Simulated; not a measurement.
# An interface of Pd on InP, part 2 of 3

This session takes InP and sets out to strain Pd to the base's plane, then build the interface, and read its line-up and energy.

DFT PBE, scalar-relativistic, plane waves, PAW.

**4. Pd strained to the base's plane**

The (100) plane of Pd is fitted to the (100) plane of InP, a strain of -4.4 % along x and -4.4 % along y; the third vector and the atoms relax.

File input.yaml:

```yaml
crystal:
  lattice:
    - [5.9597880423, 0.0, 0.0]
    - [0.0, 5.9597880423, 0.0]
    - [-1.7879364127, -0.5959788042, 2.0801474823]
  atoms:
    - { symbol: Pd, position: [0.0, 0.0, 0.0] }
    - { symbol: Pd, position: [0.2, 0.4, 0.0] }
    - { symbol: Pd, position: [0.4, 0.8, 0.0] }
    - { symbol: Pd, position: [0.6, 0.2, 0.0] }
    - { symbol: Pd, position: [0.8, 0.6, 0.0] }
basis:
  ecutwfc: 420
kpoints:
  mp_grid: { grid: [6, 6, 16] }
hamiltonian:
  xc: pbe
scf:
  occupations: { method: gaussian, width: 0.1 }
output:
  forces: true
  stress: true
  eigenvalues: true
relax:
  adjacent_minimum: "off"
  f_tol: 0.01
  max_steps: 50
  cell: { fix: [a, b, gamma], stress_tol: 0.1 }
```

Run with:

```bash
dft run input.yaml --threads 8 --pin off --max-ram 20480MiB --backend cpu --events-out ev --progress --plain --runs-dir out
```

The program printed:

```text
Warning: RAYON_NUM_THREADS=8 ignored (pool sized by the plan → 8); use --threads N
Engine: dft, aarch64-unknown-linux-gnu
Pseudopotentials: kind: paw
Pseudopotential: Pd, paw, valence charge 18, recommended cutoff 420 eV (normal), Pd.paw
Functional definition: PBE
  parameter kappa = 0.804
  parameter beta = 0.06672455060314922
  exchange = pbe_x(kappa = kappa, mu = beta*pi^2/3)
  correlation = pbe_c(beta = beta)
Crystal: 5 atoms, lattice volume = 73.885 Å³
Basis set: ecut = 420 eV, 1449 PW (Γ), exchange–correlation on 80×80×40 points (8 copies of the dense FFT grid, shifted against one another)
Bands: 54, of which v1, the nominal top of the filled ones, is band 45 counted from 1 (44 counted from 0)
Symmetry: 10 space group operations
Space group: I4/mmm (ITA 139), of the structure as read, at distance tolerance 4.2e-5 Å
k-points: 292 of 576
Non-local potential: Pd, projectors of the file, l = 0: 2, l = 1: 2, l = 2: 2, l = 3: 1
PAW form: soft (Blöchl's): semilocal exchange-correlation on the pseudo side does not see the compensation charge
PAW one-centre angular grid: Pd, 590 points (default); XC on 64 Gauss nodes
Initial density: superposition of atomic densities (neutral atoms: chi_scale 0, normalization atom), corrected by the library's trained network
Initial wavefunctions: pseudopotential atomic-orbital guess
Functional: x = pbe(κ = 0.804, μ = 0.2195149727645171), c = pbe(β = 0.06672455060314922)
SCF iter   1: F=—  HF=-34864.111962 eV  |F-HF|=—  |Δ(HF+E_count)|=         —  Δρ=4.34e-3  dr2=1.04e-2  ethr=1.77e-3  ⟨swp⟩=5.2  Hψ=56726  notcnv=0  defer=318
preconditioner: auto → Kerker (q_TF=auto, 2.820 Å⁻¹)  [metal: Δε(μ)=0.001 eV  Ē_g=8.626 eV  σ=0.100 eV  W_gap=0.01  n_scr=30 (ndim 8)  ℏωp=30.5 eV  f_vac=0.000  D(μ)=11.29/eV (n_scr^D=178)]
SCF iter   2: F=—  HF=-34864.111040 eV  |F-HF|=—  |Δ(HF+E_count)|=   9.22e-4  Δρ=1.98e-3  dr2=1.98e-3  ethr=1.15e-5  ⟨swp⟩=1.1  Hψ=18460  notcnv=0  defer=335
SCF iter   3: F=—  HF=-34864.111172 eV  |F-HF|=—  |Δ(HF+E_count)|=   1.32e-4  Δρ=4.66e-4  dr2=1.16e-4  ethr=2.20e-6  ⟨swp⟩=2.2  Hψ=20062  notcnv=0  defer=335
SCF iter   4: F=—  HF=-34864.111180 eV  |F-HF|=—  |Δ(HF+E_count)|=   8.44e-6  Δρ=8.56e-5  dr2=2.96e-6  ethr=1.29e-7  ⟨swp⟩=2.0  Hψ=20253  notcnv=0  defer=335
SCF iter   5: F=—  HF=-34864.111179 eV  |F-HF|=—  |Δ(HF+E_count)|=   1.56e-6  Δρ=2.13e-5  dr2=2.71e-7  ethr=3.29e-9  ⟨swp⟩=2.3  Hψ=22842  notcnv=0  defer=335
SCF iter   6: F=-34864.111179 eV  HF=-34864.111179 eV  |F-HF|=2.69e-9  |Δ(HF+E_count)|=   7.90e-8  Δρ=4.39e-6  dr2=8.44e-9  ethr=1.11e-10  ⟨swp⟩=8.0  Hψ=54496  notcnv=0
SCF 1 converged in 6 iterations: F = -34864.111179 eV  dr2 = 8.44e-9
relax step   1: F+E_penalty+E_count = -34864.11117884 eV  Δ(F+E_penalty+E_count) = +0.000e0 eV  max|allowed force component| = 1.416e-26 eV/Å  Δτ_max = 0.0000 Å  P = +7.522 GPa  Ω = 73.885 Å³  fix = [a, b, gamma]  reactions: a +9.923, b +10.085 GPa; gamma +0.066 GPa/rad  (6 SCF iters, dr2 threshold 1.00e-7 eV, accepted)
Crystal: 5 atoms, lattice volume = 74.971 Å³
Basis set: ecut = 420 eV, 1461 PW (Γ), exchange–correlation on 80×80×40 points (8 copies of the dense FFT grid, shifted against one another)
Initial density: handed on by an earlier stage of this run
Initial wavefunctions: those handed on with the density
iter 1 solved again at ethr=2.86e-6 eV; its pass at ethr=3.10e-3 eV (dr2=2.57e-3 eV) is discarded
SCF iter   1: F=—  HF=-34864.117414 eV  |F-HF|=—  |Δ(HF+E_count)|=         —  Δρ=2.88e-3  dr2=3.29e-3  ethr=2.86e-6  ⟨swp⟩=2.0  Hψ=76039  notcnv=0
preconditioner: auto → Kerker (q_TF=auto, 2.813 Å⁻¹)  [metal: Δε(μ)=0.001 eV  Ē_g=8.501 eV  σ=0.100 eV  W_gap=0.01  n_scr=32 (ndim 8)  ℏωp=30.3 eV  f_vac=0.000  D(μ)=10.94/eV (n_scr^D=176)]
SCF iter   2: F=—  HF=-34864.116775 eV  |F-HF|=—  |Δ(HF+E_count)|=   6.39e-4  Δρ=1.43e-3  dr2=8.79e-4  ethr=2.86e-6  ⟨swp⟩=1.0  Hψ=15769  notcnv=0
SCF iter   3: F=—  HF=-34864.116602 eV  |F-HF|=—  |Δ(HF+E_count)|=   1.73e-4  Δρ=2.62e-4  dr2=3.05e-5  ethr=9.77e-7  ⟨swp⟩=2.6  Hψ=23199  notcnv=0
SCF iter   4: F=—  HF=-34864.116628 eV  |F-HF|=—  |Δ(HF+E_count)|=   2.61e-5  Δρ=4.75e-5  dr2=8.38e-7  ethr=3.39e-8  ⟨swp⟩=2.7  Hψ=23211  notcnv=0
iter 5 did not close the SCF: its close was put off for the readings that it lacked (scf_convergence_deferred on its scf_iter line)
SCF iter   5: F=-34864.116628 eV  HF=-34864.116628 eV  |F-HF|=2.53e-8  |Δ(HF+E_count)|=   2.66e-7  Δρ=1.48e-5  dr2=1.24e-7  ethr=9.32e-10  ⟨swp⟩=2.0  Hψ=28499  notcnv=0
SCF iter   6: F=-34864.116628 eV  HF=-34864.116628 eV  |F-HF|=5.24e-10  |Δ(HF+E_count)|=   3.71e-8  Δρ=3.73e-6  dr2=6.41e-9  ethr=1.38e-10  ⟨swp⟩=2.0  Hψ=44933  notcnv=0
SCF 2 converged in 6 iterations: F = -34864.116628 eV  dr2 = 6.41e-9
relax step   2: F+E_penalty+E_count = -34864.11662834 eV  Δ(F+E_penalty+E_count) = -5.450e-3 eV  max|allowed force component| = 6.868e-27 eV/Å  Δτ_max = 0.0000 Å  P = +4.882 GPa  Ω = 74.971 Å³  energy of the carried Pulay correction = -4.581e-4 eV  fix = [a, b, gamma]  reactions: a +7.648, b +7.781 GPa; gamma +0.064 GPa/rad  (6 SCF iters, dr2 threshold 5.00e-7 eV, accepted)
Crystal: 5 atoms, lattice volume = 74.716 Å³
Basis set: ecut = 420 eV, 1457 PW (Γ), exchange–correlation on 80×80×40 points (8 copies of the dense FFT grid, shifted against one another)
iter 1 solved again at ethr=3.56e-7 eV; its pass at ethr=3.10e-3 eV (dr2=3.20e-4 eV) is discarded
SCF iter   1: F=—  HF=-34864.117390 eV  |F-HF|=—  |Δ(HF+E_count)|=         —  Δρ=6.58e-4  dr2=1.78e-4  ethr=3.56e-7  ⟨swp⟩=2.3  Hψ=61712  notcnv=0
preconditioner: auto → Kerker (q_TF=auto, 2.814 Å⁻¹)  [metal: Δε(μ)=0.000 eV  Ē_g=8.518 eV  σ=0.100 eV  W_gap=0.00  n_scr=30 (ndim 8)  ℏωp=30.4 eV  f_vac=0.000  D(μ)=11.06/eV (n_scr^D=176)]
SCF iter   2: F=—  HF=-34864.117383 eV  |F-HF|=—  |Δ(HF+E_count)|=   6.28e-6  Δρ=3.23e-4  dr2=4.41e-5  ethr=1.98e-7  ⟨swp⟩=1.0  Hψ=15772  notcnv=0
SCF iter   3: F=—  HF=-34864.117374 eV  |F-HF|=—  |Δ(HF+E_count)|=   9.39e-6  Δρ=6.73e-5  dr2=2.85e-6  ethr=4.90e-8  ⟨swp⟩=1.0  Hψ=15782  notcnv=0
iter 4 did not close the SCF: its close was put off for the readings that it lacked (scf_convergence_deferred on its scf_iter line)
SCF iter   4: F=-34864.117374 eV  HF=-34864.117374 eV  |F-HF|=2.35e-8  |Δ(HF+E_count)|=   3.84e-7  Δρ=1.51e-5  dr2=8.98e-8  ethr=3.17e-9  ⟨swp⟩=2.0  Hψ=21498  notcnv=0
iter 5 did not close the SCF: its close was put off for the readings that it lacked (scf_convergence_deferred on its scf_iter line)
SCF iter   5: F=-34864.117374 eV  HF=-34864.117374 eV  |F-HF|=3.86e-9  |Δ(HF+E_count)|=   1.89e-8  Δρ=4.58e-6  dr2=1.00e-8  ethr=9.98e-11  ⟨swp⟩=2.3  Hψ=25452  notcnv=0
SCF iter   6: F=-34864.117374 eV  HF=-34864.117374 eV  |F-HF|=1.02e-10  |Δ(HF+E_count)|=   4.13e-9  Δρ=8.75e-7  dr2=4.60e-10  ethr=1.11e-11  ⟨swp⟩=1.0  Hψ=33377  notcnv=0
SCF 3 converged in 6 iterations: F = -34864.117374 eV  dr2 = 4.60e-10
relax step   3: F+E_penalty+E_count = -34864.11737373 eV  Δ(F+E_penalty+E_count) = -7.454e-4 eV  max|allowed force component| = 3.176e-27 eV/Å  Δτ_max = 0.0000 Å  P = +5.475 GPa  Ω = 74.716 Å³  energy of the carried Pulay correction = -3.514e-4 eV  fix = [a, b, gamma]  reactions: a +8.152, b +8.291 GPa; gamma +0.064 GPa/rad  (6 SCF iters, dr2 threshold 5.00e-7 eV, accepted)
Initial wavefunctions: pseudopotential atomic-orbital guess (no wavefunctions were taken with the density)
iter 1 solved again at ethr=4.82e-9 eV; its pass at ethr=3.10e-3 eV (dr2=4.34e-6 eV) is discarded
SCF iter   1: F=—  HF=-34864.117667 eV  |F-HF|=—  |Δ(HF+E_count)|=         —  Δρ=5.67e-5  dr2=1.66e-7  ethr=4.82e-9  ⟨swp⟩=3.5  Hψ=100975  notcnv=0
preconditioner: auto → Kerker (q_TF=auto, 2.814 Å⁻¹)  [metal: Δε(μ)=0.001 eV  Ē_g=8.523 eV  σ=0.100 eV  W_gap=0.00  n_scr=30 (ndim 8)  ℏωp=30.4 eV  f_vac=0.000  D(μ)=11.05/eV (n_scr^D=176)]
SCF iter   2: F=—  HF=-34864.117697 eV  |F-HF|=—  |Δ(HF+E_count)|=   3.00e-5  Δρ=2.85e-5  dr2=3.66e-8  ethr=1.85e-10  ⟨swp⟩=2.7  Hψ=29772  notcnv=0
SCF iter   3: F=—  HF=-34864.117699 eV  |F-HF|=—  |Δ(HF+E_count)|=   1.32e-6  Δρ=3.60e-6  dr2=9.83e-10  ethr=4.06e-11  ⟨swp⟩=2.9  Hψ=30904  notcnv=0
iter 4 did not close the SCF: its close was put off for the readings that it lacked (scf_convergence_deferred on its scf_iter line)
SCF iter   4: F=-34864.117699 eV  HF=-34864.117699 eV  |F-HF|=0.00e0  |Δ(HF+E_count)|=   1.73e-8  Δρ=2.86e-7  dr2=2.47e-11  ethr=1.09e-12  ⟨swp⟩=2.0  Hψ=21278  notcnv=0
iter 5 did not close the SCF: its close was put off for the readings that it lacked (scf_convergence_deferred on its scf_iter line)
SCF iter   5: F=-34864.117699 eV  HF=-34864.117699 eV  |F-HF|=7.28e-12  |Δ(HF+E_count)|=  7.28e-12  Δρ=7.39e-8  dr2=2.92e-12  ethr=1.00e-12  ⟨swp⟩=1.0  Hψ=15768  notcnv=0
iter 6 did not close the SCF: its close was put off for the readings that it lacked (scf_convergence_deferred on its scf_iter line)
SCF iter   6: F=-34864.117699 eV  HF=-34864.117699 eV  |F-HF|=0.00e0  |Δ(HF+E_count)|=  7.28e-12  Δρ=1.90e-8  dr2=2.00e-13  ethr=1.00e-12  ⟨swp⟩=1.0  Hψ=15768  notcnv=0
iter 7 did not close the SCF: its close was put off for the readings that it lacked (scf_convergence_deferred on its scf_iter line)
SCF iter   7: F=-34864.117699 eV  HF=-34864.117699 eV  |F-HF|=0.00e0  |Δ(HF+E_count)|=    0.00e0  Δρ=5.42e-9  dr2=1.31e-14  ethr=1.00e-12  ⟨swp⟩=1.0  Hψ=15768  notcnv=0
SCF iter   8: F=-34864.117699 eV  HF=-34864.117699 eV  |F-HF|=7.28e-12  |Δ(HF+E_count)|=    0.00e0  Δρ=9.30e-10  dr2=3.30e-16  ethr=1.00e-12  ⟨swp⟩=1.0  Hψ=32704  notcnv=0
SCF 4 converged in 8 iterations: F = -34864.117699 eV  dr2 = 3.30e-16
relax step   4: F+E_penalty+E_count = -34864.11769881 eV  Δ(F+E_penalty+E_count) = -3.251e-4 eV  max|allowed force component| = 8.886e-29 eV/Å  Δτ_max = 0.0000 Å  P = +5.467 GPa  Ω = 74.716 Å³  fix = [a, b, gamma]  reactions: a +8.147, b +8.285 GPa; gamma +0.064 GPa/rad  stress off target by 3.19e-2 GPa on what of the cell is left free  SCF on the basis re-selected at this cell (its energy is not comparable with the rows above)  (8 SCF iters)
basis re-selected at this cell: Δ(F+E_penalty+E_count) = -3.251e-4 eV, ΔP = -0.008 GPa vs the last step (what re-selecting the basis moved, of the pressure what is left beyond the Pulay correction that the steps carried, after the strain that the cell walked since its last selection, with what the two solves' SCF thresholds leave and, on support functions, any second-order correction that the steps lacked; it is no measure of the basis error at this ecutwfc). This SCF's stress stands 3.19e-2 GPa from its target on what of the cell is left free (relax.cell.stress_tol is 1.00e-1 GPa) and its largest allowed force component is 8.89e-29 eV/Å (relax.f_tol is 1.00e-2 eV/Å): within both
SCF converged after 8 iterations
Free energy (F): -34864.117699 eV
Harris-Foulkes:  -34864.117699 eV  (|F-HF|=7.28e-12)
Internal energy: -34864.062433 eV  (E = F + TS)
E sigma→0 (E₀):  -34864.090066 eV
Entropy (-TS):   -0.055265 eV (-11.053 meV/atom)
Fermi energy:    19.462595 eV
--- Per-component energies (eV) ---
  E_band       = -708.070172
  E_kinetic    = 2569.575937
  E_local      = -8846.127903  (includes V_loc(G=0)·N_el)
  E_nonlocal   = 1086.038246
  E_hartree    = 3594.347543
  E_xc         = -843.882761
  E_vxc        = -1058.829825  (∫ρ·V_xc dr)
  E_paw        = -18751.377539  (= ΣΔE_a)
  E_vpaw       = -1647.422707  (= ΣTr[D̂ρ^β])
  E_aug_tail   = 0.000993  (compensation charges beyond the density's cutoff)
  E_ewald      = -13672.636951
  E_smearing   = -0.055265  (= −TS)
  E_closure    = 0.000000  (closes the sum)
  Σ components = -34864.117699   (vs F -34864.117699, Δ=0.00e0)
--- Forces (eV/Å), atoms counted from 1 ---
  atom   1  Pd    -0.00000000    -0.00000000     0.00000000
  atom   2  Pd     0.00000000    -0.00000000     0.00000000
  atom   3  Pd     0.00000000     0.00000000     0.00000000
  atom   4  Pd     0.00000000    -0.00000000     0.00000000
  atom   5  Pd    -0.00000000    -0.00000000     0.00000000
  max |Σ_I F_I| component: 2.93e-28 eV/Å
--- Stress (GPa, compression-positive) ---
        8.146951      -0.064491       0.006259
       -0.064491       8.285385      -0.001715
        0.006259      -0.001715      -0.030982
  P = ⅓ Tr σ = 5.4671 GPa (54.671 kbar)
--- Band table (eV; the first three rows and the last of 292) ---
  k-point 0: bands = ["-64.6024", "-64.5471", "-64.5471", "-64.5400", "-64.5400", "-30.4715", "-30.4715", "-30.4435", "-30.4435", "-30.2619", "-30.2619", "-30.2323", "-30.2323", "-30.1921", "-30.1921", "-30.1756", "-30.1756", "-30.1191", "-30.1179", "-30.0916", "12.4255", "15.0106", "15.0106", "15.0882", "15.0882", "15.9246", "15.9246", "16.0180", "16.1627", "16.1627", "17.0438", "17.0438", "17.0715", "17.0715", "17.0996", "17.1015", "17.5127", "17.5127", "17.5187", "17.5187", "17.6623", "18.7808", "19.1729", "19.1729", "19.3383", "19.3383", "20.6157", "20.6157", "23.4498", "23.4498", "27.5151", "27.5151", "31.1589", "31.1589"]
  k-point 1: bands = ["-64.6005", "-64.5482", "-64.5453", "-64.5425", "-64.5378", "-30.4690", "-30.4671", "-30.4570", "-30.4336", "-30.2686", "-30.2522", "-30.2410", "-30.2271", "-30.2124", "-30.1798", "-30.1787", "-30.1725", "-30.1229", "-30.1217", "-30.1047", "12.5869", "14.9853", "15.0296", "15.1342", "15.1745", "15.5367", "15.9477", "15.9517", "16.2959", "16.3467", "16.9602", "16.9733", "17.0341", "17.0343", "17.1774", "17.1792", "17.2015", "17.3909", "17.5701", "17.7743", "18.0845", "18.8066", "18.8849", "19.1611", "19.2677", "19.3461", "20.4323", "21.2313", "22.3283", "24.6872", "26.9171", "28.4384", "29.8027", "32.7129"]
  k-point 2: bands = ["-64.5950", "-64.5483", "-64.5449", "-64.5429", "-64.5363", "-30.4677", "-30.4596", "-30.4594", "-30.4327", "-30.2696", "-30.2516", "-30.2418", "-30.2351", "-30.2266", "-30.1801", "-30.1756", "-30.1736", "-30.1423", "-30.1332", "-30.1324", "13.0493", "14.9902", "15.0197", "15.1705", "15.3050", "15.4740", "15.7460", "15.7528", "16.3416", "16.3720", "16.7380", "16.9592", "17.0034", "17.0338", "17.2125", "17.3346", "17.3537", "17.4054", "17.4072", "18.1697", "18.2058", "18.7650", "18.8805", "19.1828", "19.2638", "19.3145", "20.4255", "21.3930", "22.1284", "25.3520", "27.4116", "28.6476", "29.5554", "32.2364"]
  k-point 291: bands = ["-64.5515", "-64.5515", "-64.5443", "-64.5443", "-64.5211", "-30.5194", "-30.4278", "-30.4278", "-30.4200", "-30.4200", "-30.3602", "-30.2862", "-30.2862", "-30.2269", "-30.2269", "-30.2004", "-30.1982", "-30.1982", "-30.1756", "-30.1756", "14.1720", "14.5530", "14.9682", "14.9682", "15.2288", "15.2288", "15.8273", "15.8273", "16.0616", "16.0616", "16.7139", "16.7139", "17.0765", "17.0765", "17.5878", "17.5878", "18.0448", "18.0448", "19.0199", "19.0199", "19.2979", "19.2979", "19.3373", "19.3441", "20.1765", "21.5325", "21.5325", "23.5766", "24.2225", "24.2225", "28.0221", "28.0221", "29.4043", "29.4043"]
--- Relaxed structure (3 steps of the walk, 3 accepted, 1 SCFs on fresh bases) ---
  F+E_penalty+E_count = -34864.11769881 eV   max|allowed force component| = 8.886e-29 eV/Å   (the final SCF, on the basis selected at the relaxed cell)
  cell:  # Å, volume = 74.7164 Å³
    - [5.959787998696261, 8.840059347659734e-9, 0.000720928616457454]
    - [8.840059347659734e-9, 5.959788040507798, -0.00014615838090832142]
    - [-1.7876847744658848, -0.5960298203977666, 2.1033551275533195]
  atoms:
    - { symbol: Pd, position: [-1.9861473740144646e-36, 2.198922747838973e-37, 2.1989227479496612e-36] }
    - { symbol: Pd, position: [0.19999999999999998, 0.3999999999999999, 0.0] }
    - { symbol: Pd, position: [0.39999999999999997, 0.7999999999999998, 0.0] }
    - { symbol: Pd, position: [0.6, 0.19999999999999998, 0.0] }
    - { symbol: Pd, position: [0.7999999999999999, 0.5999999999999999, 2.710505431213761e-20] }
```

It took 32 s on 8 threads of Arm Neoverse V2, shared host; peak memory 1.1 GiB.

Relaxation path:

| step | energy from step 1 (eV/cell) | largest force component (eV/Å) | pressure (GPa) | volume (Å³) |
| --- | --- | --- | --- | --- |
| 1 | 0.0000 | 0.0000 | 7.52 | 73.88 |
| 2 | -0.0054 | 0.0000 | 4.88 | 74.97 |
| 3 | -0.0062 | 0.0000 | 5.48 | 74.72 |
| 4 | -0.0065 | 0.0000 | 5.47 | 74.72 |

Step 1 is the start. Step 4 repeats the geometry before it on a plane-wave basis chosen anew for that cell, so its energy need not be comparable with the rows above.

|  | before | after | change |
| --- | --- | --- | --- |
| a (Å) | 5.960 | 5.960 | 0.0 % |
| b (Å) | 5.960 | 5.960 | 0.0 % |
| c (Å) | 2.807 | 2.824 | +0.6 % |
| α (°) | 102.26 | 102.19 | -0.1 % |
| β (°) | 129.57 | 129.27 | -0.2 % |
| volume (Å³/atom) | 14.78 | 14.94 | +1.1 % |
| shortest distance (Å) | 2.665 | 2.665 | 0.0 % |
| space group (0.01 Å) | I4/mmm | I4/mmm | same |


**5. Changing settings: eigensolver.kind davidson, dr2_threshold 1.0e-08**

File input.yaml:

```yaml
crystal:
  lattice:
    - [5.9597879987, 8.8e-09, 0.0007209286]
    - [8.8e-09, 5.9597880405, -0.0001461584]
    - [-1.7876847745, -0.5960298204, 2.1033551276]
  atoms:
    - { symbol: Pd, position: [0.0, 0.0, 0.0] }
    - { symbol: Pd, position: [0.2, 0.4, 0.0] }
    - { symbol: Pd, position: [0.4, 0.8, 0.0] }
    - { symbol: Pd, position: [0.6, 0.2, 0.0] }
    - { symbol: Pd, position: [0.8, 0.6, 0.0] }
basis:
  ecutwfc: 420
kpoints:
  mp_grid: { grid: [6, 6, 16] }
hamiltonian:
  xc: pbe
scf:
  occupations: { method: gaussian, width: 0.1 }
  eigensolver: { kind: davidson }
  convergence: { dr2_threshold: 1.0e-08 }
output:
  forces: true
  eigenvalues: true
  stress: true
```

Run with:

```bash
dft run input.yaml --threads 8 --pin off --max-ram 20480MiB --backend cpu --events-out ev --progress --plain --runs-dir out
```

The program printed, cut to the lines that bear on the results:

```text
Warning: output.stress: scf.convergence.dr2_threshold = 1e-8 eV is looser than the 5e-10 eV advised for a printed stress (1e-10 eV for each atom of the cell: 5). What an SCF threshold leaves in a stress goes as its square root, and in the free energy as the threshold itself, and one [...]
Warning: RAYON_NUM_THREADS=8 ignored (pool sized by the plan → 8); use --threads N
[...]
[... 3 set-up lines as earlier in the session ...]
[...]
Crystal: 5 atoms, lattice volume = 74.716 Å³
[...]
Entropy (-TS):   -0.055265 eV (-11.053 meV/atom)
Fermi energy:    19.462598 eV
[...]
--- Forces (eV/Å), atoms counted from 1 ---
  atom   1  Pd     0.00000000     0.00000000    -0.00000000
  atom   2  Pd     0.00000000     0.00000000     0.00000000
  atom   3  Pd     0.00000000     0.00000000    -0.00000000
  atom   4  Pd    -0.00000000    -0.00000000     0.00000000
  atom   5  Pd     0.00000000     0.00000000     0.00000000
[...]
--- Stress (GPa, compression-positive) ---
        8.146965      -0.064492       0.006256
       -0.064492       8.285387      -0.001717
        0.006256      -0.001717      -0.030942
  P = ⅓ Tr σ = 5.4671 GPa (54.671 kbar)
--- Band table (eV; the first three rows and the last of 292) ---
[...]
```

Wall time 12 s (8 threads of Arm Neoverse V2, shared host); peak memory 0.91 GiB.

```tsv
run	ending	energy change	pressure (GPa)	gap (eV)	force (eV/Å)	cycles	time
step 4	converged	0	5.5	0.00	0.00	-	32 s
variant	converged	0.0 meV/atom	5.5	0.00	0.00	7	12 s
```

The changed solver and convergence setting doesn't alter the result here (within 0.5 meV/atom).

The pressure that remains comes from the held plane.

**6. Single point of the strained film**

Changes to input.yaml since step 4:

```diff
@@ -2,5 +2,5 @@
   lattice:
-    - [5.9597880423, 0.0, 0.0]
-    - [0.0, 5.9597880423, 0.0]
-    - [-1.7879364127, -0.5959788042, 2.0801474823]
+    - [5.9597879987, 8.8e-09, 0.0007209286]
+    - [8.8e-09, 5.9597880405, -0.0001461584]
+    - [-1.7876847745, -0.5960298204, 2.1033551276]
   atoms:
@@ -23,6 +23 @@
   eigenvalues: true
-relax:
-  adjacent_minimum: "off"
-  f_tol: 0.01
-  max_steps: 50
-  cell: { fix: [a, b, gamma], stress_tol: 0.1 }
```

Run with:

```bash
dft run input.yaml --threads 8 --pin off --max-ram 20480MiB --backend cpu --events-out ev --progress --plain --runs-dir out
```

The program printed, cut to the lines that bear on the results:

```text
[...]
SCF converged after 6 iterations
Free energy (F): -34864.117699 eV
[...]
E sigma→0 (E₀):  -34864.090066 eV
Entropy (-TS):   -0.055266 eV (-11.053 meV/atom)
Fermi energy:    19.462589 eV
[...]
--- Forces (eV/Å), atoms counted from 1 ---
  atom   1  Pd     0.00000000     0.00000000    -0.00000000
  atom   2  Pd     0.00000000     0.00000000     0.00000000
  atom   3  Pd     0.00000000     0.00000000     0.00000000
  atom   4  Pd    -0.00000000     0.00000000     0.00000000
  atom   5  Pd    -0.00000000    -0.00000000     0.00000000
[...]
--- Stress (GPa, compression-positive) ---
        8.146972      -0.064486       0.006265
       -0.064485       8.285374      -0.001721
        0.006266      -0.001721      -0.030957
  P = ⅓ Tr σ = 5.4671 GPa (54.671 kbar)
--- Band table (eV; the first three rows and the last of 292) ---
[...]
```

Wall time 6.4 s (8 threads of Arm Neoverse V2, shared host); peak memory 1 GiB.

(Continued in part 3 of 3.)
